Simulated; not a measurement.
# C2H8O2Si: single points with varied inputs, part 2 of 2

Gaussian basis; the settings change from run to run. Earlier steps stand in the parts before.

### Step 7. wB97X-V/6-31G

Set apart from the defaults: coordinates scaled by 1.25, finite nuclei, the search for lower states set to light.

Input file in.yaml:

```yaml
crystal:
  periodic: [false, false, false]
  atoms:
    - {symbol: C, position_ang: [-1.236715, 0.710468, 1.376516]}
    - {symbol: C, position_ang: [0.304144, -0.227514, 0.809952]}
    - {symbol: O, position_ang: [1.659086, 0.959939, 0.756633]}
    - {symbol: Si, position_ang: [0.124423, -1.100865, -1.380501]}
    - {symbol: O, position_ang: [-0.153097, 0.463800, -2.690063]}
    - {symbol: H, position_ang: [-1.018508, 1.298672, 2.590062]}
    - {symbol: H, position_ang: [-2.298908, -0.140160, 1.490566]}
    - {symbol: H, position_ang: [-1.571989, 1.688434, 0.484165]}
    - {symbol: H, position_ang: [0.585150, -1.214876, 1.723198]}
    - {symbol: H, position_ang: [2.692396, 0.353482, 0.668671]}
    - {symbol: H, position_ang: [-1.308722, -2.256127, -1.617974]}
    - {symbol: H, position_ang: [1.720953, -2.004921, -1.732272]}
    - {symbol: H, position_ang: [0.527289, 1.426169, -2.460327]}
basis:
  gaussian: {orbitals: 6-31G, nuclear_model: gaussian}
hamiltonian: {xc: {name: wB97X-V}}
scf: {lower_state_search: light}
output: {forces: true}
```

Started as:

```sh
dft run in.yaml --threads 4 --pin off --events-out ev --progress --plain --max-ram 10444MiB
```

What it wrote, cut to the lines that bear on the results:

```text
Functional definition: wB97X-V
  name "wB97X-V"
  cite "Mardirossian & Head-Gordon, Phys. Chem. Chem. Phys. 16, 9904 (2014) doi:10.1039/C3CP54374A"
  cite "Becke, J. Chem. Phys. 107, 8554 (1997) doi:10.1063/1.475007"
  cite "Vydrov & Van Voorhis, J. Chem. Phys. 133, 244103 (2010) doi:10.1063/1.3521275"
[...]
      + integral(e_c_pw_opposite_spin*poly(b97_u_opposite, cos0, cos1)) + vv10(b, c)
800 factors; integrals over basis functions are off by at most 2.5e-4 eV
324 factors; integrals over basis functions are off by at most 7.3e-6 eV
[...]
mean field -14159.37128229 eV, -520.3472970575 hartree, gradient 7.1e-5 eV, S^2 0.000000; 0 other end points of the search recorded, 0 dependent functions left out
[...]
reference -14159.37128052 eV, -520.3472969924 hartree; 25, 25 occupied and 40, 40 virtual orbitals, 800 factors
Total energy: -14159.37128052 eV, -520.3472969924 hartree
[...]
Atom 3 at     0.124423    -1.100865    -1.380501 Å, force     0.290141     1.113446    -0.197737 eV/Å
Atom 4 at    -0.153097     0.463800    -2.690063 Å, force     3.019943     1.096645     3.005063 eV/Å
Atom 5 at    -1.018508     1.298672     2.590062 Å, force    -0.573339    -2.113117    -4.207217 eV/Å
Atom 6 at    -2.298908    -0.140160     1.490566 Å, force     3.779620     2.712443    -0.457154 eV/Å
Atom 7 at    -1.571989     1.688434     0.484165 Å, force     1.331454    -3.456112     2.981826 eV/Å
Atom 8 at     0.585150    -1.214876     1.723198 Å, force    -0.824149     3.336680    -2.991817 eV/Å
Atom 9 at     2.692396     0.353482     0.668671 Å, force    -4.615257     2.101800     0.398945 eV/Å
Atom 10 at    -1.308722    -2.256127    -1.617974 Å, force     2.416184     2.076887     0.380381 eV/Å
Atom 11 at     1.720953    -2.004921    -1.732272 Å, force    -2.660267     1.533699     0.565211 eV/Å
Atom 12 at     0.527289     1.426169    -2.460327 Å, force    -2.745215    -4.430086    -0.553985 eV/Å
Dipole moment:     0.121958    -0.366660     0.407604 e Å
```

Wall time 4.7 s (4 threads of Arm Neoverse V1, shared host).

Largest force 5.241 eV/Å, dipole 2.70 D.

### Step 8. revPBE/ANO-RCC-VTZP

Options: a point charge of 0.50 e beside it, D4 dispersion.

Input file in.yaml:

```yaml
crystal:
  periodic: [false, false, false]
  atoms:
    - {symbol: C, position_ang: [-0.989372, 0.568374, 1.101212]}
    - {symbol: C, position_ang: [0.243315, -0.182011, 0.647961]}
    - {symbol: O, position_ang: [1.327269, 0.767951, 0.605306]}
    - {symbol: Si, position_ang: [0.099538, -0.880692, -1.104401]}
    - {symbol: O, position_ang: [-0.122478, 0.371040, -2.152051]}
    - {symbol: H, position_ang: [-0.814806, 1.038937, 2.072049]}
    - {symbol: H, position_ang: [-1.839127, -0.112128, 1.192453]}
    - {symbol: H, position_ang: [-1.257591, 1.350747, 0.387332]}
    - {symbol: H, position_ang: [0.468120, -0.971901, 1.378559]}
    - {symbol: H, position_ang: [2.153917, 0.282786, 0.534937]}
    - {symbol: H, position_ang: [-1.046978, -1.804901, -1.294380]}
    - {symbol: H, position_ang: [1.376762, -1.603936, -1.385818]}
    - {symbol: H, position_ang: [0.421831, 1.140935, -1.968262]}
basis:
  gaussian: {orbitals: ANO-RCC-VTZP, point_charges: [{charge: 0.50, position_ang: [6.992, 0.632, 0.737]}]}
hamiltonian: {xc: {name: revPBE}, dispersion: d4}
output: {forces: true}
```

Same command.

What it wrote, cut to the lines that bear on the results:

```text
Functional definition: revPBE
  name "revPBE"
  cite "Zhang & Yang, Phys. Rev. Lett. 80, 890 (1998) doi:10.1103/PhysRevLett.80.890"
  cite "Perdew, Burke & Ernzerhof, Phys. Rev. Lett. 77, 3865 (1996) doi:10.1103/PhysRevLett.77.3865"
[...]
1667 factors; their error is unknown
[...]
mean field -14196.97128697 eV, -521.7290717432 hartree, gradient 5.6e-5 eV, S^2 0.000000; 0 other end points of the search recorded, 0 dependent functions left out
[...]
reference -14196.97137764 eV, -521.7290750753 hartree; 25, 25 occupied and 241, 241 virtual orbitals, 1667 factors
Total energy: -14197.79453237 eV, -521.7593254540 hartree
Relativity: scalar
Atom 0 at    -0.989372     0.568374     1.101212 Å, force    -0.130346     0.086911     0.026233 eV/Å
Atom 1 at     0.243315    -0.182011     0.647961 Å, force    -0.288536    -0.440974     0.056322 eV/Å
[...]
Atom 3 at     0.099538    -0.880692    -1.104401 Å, force    -0.055237    -0.589437     0.255210 eV/Å
Atom 4 at    -0.122478     0.371040    -2.152051 Å, force    -0.314409     0.281539    -0.590937 eV/Å
Atom 5 at    -0.814806     1.038937     2.072049 Å, force     0.017383     0.092158     0.203194 eV/Å
Atom 6 at    -1.839127    -0.112128     1.192453 Å, force    -0.154021    -0.127367     0.015369 eV/Å
Atom 7 at    -1.257591     1.350747     0.387332 Å, force    -0.067008     0.150869    -0.129135 eV/Å
Atom 8 at     0.468120    -0.971901     1.378559 Å, force     0.041720    -0.167744     0.151024 eV/Å
Atom 9 at     2.153917     0.282786     0.534937 Å, force     0.331230    -0.275587    -0.056748 eV/Å
Atom 10 at    -1.046978    -1.804901    -1.294380 Å, force    -0.115403    -0.100770    -0.028731 eV/Å
Atom 11 at     1.376762    -1.603936    -1.385818 Å, force     0.200734    -0.095280    -0.022797 eV/Å
Atom 12 at     0.421831     1.140935    -1.968262 Å, force     0.211713     0.358516     0.049556 eV/Å
Dipole moment:     0.086374    -0.114585     0.251324 e Å
```

Wall time 7.5 s (4 threads of Arm Neoverse V1, shared host).

Largest force 0.877 eV/Å, dipole 1.39 D.

### Step 9. SVWN5/ANO-RCC-VTZP

Options: a point charge of 1.00 e beside it.

Changes to in.yaml since step 8:

```diff
@@ -17,4 +17,3 @@
 basis:
-  gaussian: {orbitals: ANO-RCC-VTZP, point_charges: [{charge: 0.50, position_ang: [6.992, 0.632, 0.737]}]}
-hamiltonian: {xc: {name: revPBE}, dispersion: d4}
-output: {forces: true}
+  gaussian: {orbitals: ANO-RCC-VTZP, point_charges: [{charge: 1.00, position_ang: [7.060, -0.629, -0.585]}]}
+hamiltonian: {xc: {name: SVWN5}}
```

Launched as before.

What it wrote:

```text
Functional definition: SVWN5
  name "SVWN5"
  cite "Dirac, Proc. Camb. Phil. Soc. 26, 376 (1930) doi:10.1017/S0305004100016108"
  cite "Slater, Phys. Rev. 81, 385 (1951) doi:10.1103/PhysRev.81.385"
  cite "Vosko, Wilk & Nusair, Can. J. Phys. 58, 1200 (1980) doi:10.1139/p80-159"
  exchange = slater_x
  correlation = vwn5_c
1667 factors; their error is unknown
mean field evaluation 1: about -14101.4051 eV, gradient 9.5e1 eV
mean field evaluation 2: about -14006.4835 eV, gradient 2.2e2 eV
mean field evaluation 4: about -14118.0306 eV, gradient 2.2e1 eV
mean field evaluation 8: about -14118.9450 eV, gradient 3.1e-1 eV
mean field evaluation 16: about -14118.8922 eV, gradient 1.5e-4 eV
mean field -14118.89216790 eV, -518.8597170413 hartree, gradient 6.2e-5 eV, S^2 0.000000; 0 other end points of the search recorded, 0 dependent functions left out
reference -14118.89223862 eV, -518.8597196404 hartree; 25, 25 occupied and 241, 241 virtual orbitals, 1667 factors
Total energy: -14118.89223862 eV, -518.8597196404 hartree
Relativity: scalar
```

Run time: 3.4 s. Hardware: 4 threads of Arm Neoverse V1, shared host.

### Step 10. wB97/STO-3G

Changes to in.yaml since step 9:

```diff
@@ -17,3 +17,4 @@
 basis:
-  gaussian: {orbitals: ANO-RCC-VTZP, point_charges: [{charge: 1.00, position_ang: [7.060, -0.629, -0.585]}]}
-hamiltonian: {xc: {name: SVWN5}}
+  gaussian: {orbitals: STO-3G}
+hamiltonian: {xc: {name: wB97}}
+output: {forces: true}
```

Launched as before.

What it wrote, cut to the lines that bear on the results:

```text
Functional definition: wB97
  name "wB97"
  cite "Chai & Head-Gordon, J. Chem. Phys. 128, 084106 (2008) doi:10.1063/1.2834918"
  cite "Becke, J. Chem. Phys. 107, 8554 (1997) doi:10.1063/1.475007"
[...]
  # The coefficients of nought are those of the uniform gas.
[...]
      + integral(e_c_pw_opposite_spin*poly(b97_u_opposite, 1, cos1, cos2, cos3, cos4))
498 factors; integrals over basis functions are off by at most 3.4e-5 eV
223 factors; integrals over basis functions are off by at most 2.4e-6 eV
[...]
mean field -14000.79705332 eV, -514.5198016284 hartree, gradient 6.2e-5 eV, S^2 0.000000; 0 other end points of the search recorded, 0 dependent functions left out
[...]
reference -14000.79704649 eV, -514.5198013774 hartree; 25, 25 occupied and 12, 12 virtual orbitals, 498 factors
Total energy: -14000.79704649 eV, -514.5198013774 hartree
[...]
Atom 3 at     0.099538    -0.880692    -1.104401 Å, force     0.396084    -2.043183     0.489953 eV/Å
Atom 4 at    -0.122478     0.371040    -2.152051 Å, force    -2.376912    -1.082980    -2.192463 eV/Å
Atom 5 at    -0.814806     1.038937     2.072049 Å, force    -0.012458     0.120732     0.207676 eV/Å
Atom 6 at    -1.839127    -0.112128     1.192453 Å, force    -0.194584    -0.137593     0.045145 eV/Å
Atom 7 at    -1.257591     1.350747     0.387332 Å, force    -0.051772     0.192298    -0.161822 eV/Å
Atom 8 at     0.468120    -0.971901     1.378559 Å, force    -0.093109    -0.415135     0.323694 eV/Å
Atom 9 at     2.153917     0.282786     0.534937 Å, force     2.500324    -2.402432    -0.240568 eV/Å
Atom 10 at    -1.046978    -1.804901    -1.294380 Å, force     0.818498     0.666511     0.102344 eV/Å
Atom 11 at     1.376762    -1.603936    -1.385818 Å, force    -0.927609     0.434213     0.260163 eV/Å
Atom 12 at     0.421831     1.140935    -1.968262 Å, force     1.824668     1.858488     1.058316 eV/Å
Dipole moment:     0.192333    -0.183180     0.160598 e Å
```

Wall time 1.6 s (4 threads of Arm Neoverse V1, shared host).

Largest force 4.349 eV/Å, dipole 1.49 D.

### Step 11. All runs side by side

| level | charge | multiplicity | geometry | functions | energy (eV) | time |
| --- | --- | --- | --- | --- | --- | --- |
| revPBE/def2-mTZVP | 0 | 1 | relaxed | 132 | -14175.431 | 1.4 s |
| rPW86-PBE/6-31G | 0 | 1 | relaxed | 65 | -14193.608 | 1.2 s |
| PBE0-DH/ANO-RCC-VTZP | 0 | 1 | shaken | 266 | -14187.182 | 92 s |
| r2SCAN50/def2-SVP | 0 | 1 | relaxed | 114 | -14163.940 | 2 s |
| PBEsol/x2c-TZVPPall | 0 | 3 | relaxed | 278 | -14145.524 | 12 s |
| wB97X-V/6-31G | 0 | 1 | scaled | 65 | -14159.371 | 4.7 s |
| revPBE/ANO-RCC-VTZP | 0 | 1 | relaxed, point charge | 266 | -14197.795 | 7.5 s |
| SVWN5/ANO-RCC-VTZP | 0 | 1 | relaxed, point charge | 266 | -14118.892 | 3.4 s |
| wB97/STO-3G | 0 | 1 | relaxed | 37 | -14000.797 | 1.6 s |

### Step 12. Results

What follows sums up all 2 parts.

| quantity | value |
| --- | --- |
| runs | 9 |
| quickest | rPW86-PBE/6-31G, 1.2 s |
| slowest | PBE0-DH/ANO-RCC-VTZP, 92 s |
| spread of total energies, same state and geometry | 192.8 eV |
| dipole, same state and geometry | 1.49 to 2.40 D |

Run time spans a factor of 77, from rPW86-PBE/6-31G to PBE0-DH/ANO-RCC-VTZP. The jobs differ in tasks and options as well as level. Total energies at one charge and spin differ by 193 eV between levels, so only differences within one level mean anything. At the PBE0-D4/def2-TZVP geometry and in the same state, the sound runs without point charges leave forces up to 4.35 eV/Å (wB97/STO-3G), against 5.2 eV/Å where the atoms were moved. At that geometry and state the dipole changes by 61 % between the lowest and highest value.
